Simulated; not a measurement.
**SiGe− (quartet): inputs that go wrong**

2 inputs are run for SiGe− (quartet) as typed; the log has to tell whether the result can be used and what must change.

Program: an electronic-structure code, Gaussian basis. Level of theory: the settings change from run to run. These are calculated values, not measurements.

24 further runs of the same task are left out: 19 that didn't finish, 5 set aside as unsound or not needed.

### Step 1. The system

The geometry is a PBE0/def2-TZVPD stationary point (not a proven minimum). No spin-orbit coupling is included. 

2 atoms, charge -1, spin multiplicity 4.

Atoms are counted from 1 here; the program's logs count them from 0.

Bond lengths: Si1–Ge2 2.463 Å.

### Step 2. Attempt 1

File in.yaml:

```yaml
crystal:
  periodic: [false, false, false]
  atoms:
    - {symbol: Si, position_ang: [0.000000, 0.000000, 0.000000]}
    - {symbol: Ge, position_ang: [0.000000, 0.000000, 2.463500]}
basis:
  gaussian: {orbitals: STO-3G}
total_charge: -1
magnetization: {spin_polarized: false, initial_magnetization: 3}
correlation: {method: sc_nevpt2, electrons: all}
accuracy: high
output: {forces: true}
```

Started as:

```bash
$ dft run in.yaml --threads 1 --pin off --events-out ev --progress --plain --max-ram 2393MiB
```

What it wrote:

```text
Error: this correlation method needs an active space: name one as the reference
```

Run time: 0.07 s. Hardware: 1 thread of Intel Xeon at 2.50GHz, shared host.

What is wrong: The run was refused. This method needs an active space and has none. To mend it, add an active_space block.

### Step 3. Attempt 2

File in.yaml:

```yaml
crystal:
  periodic: [false, false, false]
  atoms:
    - {symbol: Si, position_ang: [0.300000, 0.000000, 2.763500]}
    - {symbol: Ge, position_ang: [0.000000, 0.000000, 2.463500]}
basis:
  gaussian: {orbitals: def2-mTZVP}
total_charge: -1
magnetization: {spin_polarized: false, initial_magnetization: 3}
hamiltonian: {xc: {name: r2SCAN}}
correlation: {method: bccd, electrons: outside_noble_gas}
output: {forces: true}
```

Launched as before.

What it wrote:

```text
Functional definition: r2SCAN
  name "r2SCAN"
  cite "Furness, Kaplan, Ning, Perdew & Sun, J. Phys. Chem. Lett. 11, 8208 (2020) doi:10.1021/acs.jpclett.0c02405"
  cite "Furness, Kaplan, Ning, Perdew & Sun, J. Phys. Chem. Lett. 11, 9248 (2020) doi:10.1021/acs.jpclett.0c03077"
  parent r2scan
  parameter k0 = 0.174
  parameter k1 = 0.065
  parameter a1 = 4.9479
  exchange = r2scan_x(k0 = k0, k1 = k1, a1 = a1)
  correlation = r2scan_c
538 factors; integrals over basis functions are off by at most 5.7e-5 eV
mean field evaluation 1: about -62830.0302 eV, gradient 7.9e1 eV
mean field evaluation 2: about -62830.0104 eV, gradient 7.9e1 eV
mean field evaluation 4: about -62832.6342 eV, gradient 1.8e1 eV
mean field evaluation 8: about -62833.5774 eV, gradient 9.5e-2 eV
mean field evaluation 16: about -62833.5757 eV, gradient 1.1e-4 eV
mean field evaluation 32: about -62832.2389 eV, gradient 7.7e0 eV
mean field evaluation 64: about -62833.5638 eV, gradient 4.2e-1 eV
mean field evaluation 96: about -62833.5751 eV, gradient 3.3e-1 eV
a density is far from that of the atoms, so the factors are made again for it
577 factors; integrals over basis functions are off by at most 2.3e-5 eV
mean field evaluation 128: about -62830.0302 eV, gradient 7.9e1 eV
mean field evaluation 160: about -62832.8668 eV, gradient 1.7e0 eV
Error: SIGTERM received: run cancelled behind 178 evaluations of the mean field
```

Run time: 79 s. Hardware: 1 thread of Intel Xeon at 2.50GHz, shared host.

Diagnosis: The run was cut at its time limit. One atom lies on top of another. The shortest distance is 0.42 Å, against 2.46 Å in the geometry of step 1. To mend it, restore its position.

### Step 4. Summary

```
attempt               level                  ended                                           cause    time
      1  'sc_nevpt2'/STO-3G                refused  this method needs an active space and has none  0.07 s
      2     BCCD/def2-mTZVP  cut at its time limit                 one atom lies on top of another    79 s
```

1 refused, 1 cut at its time limit.
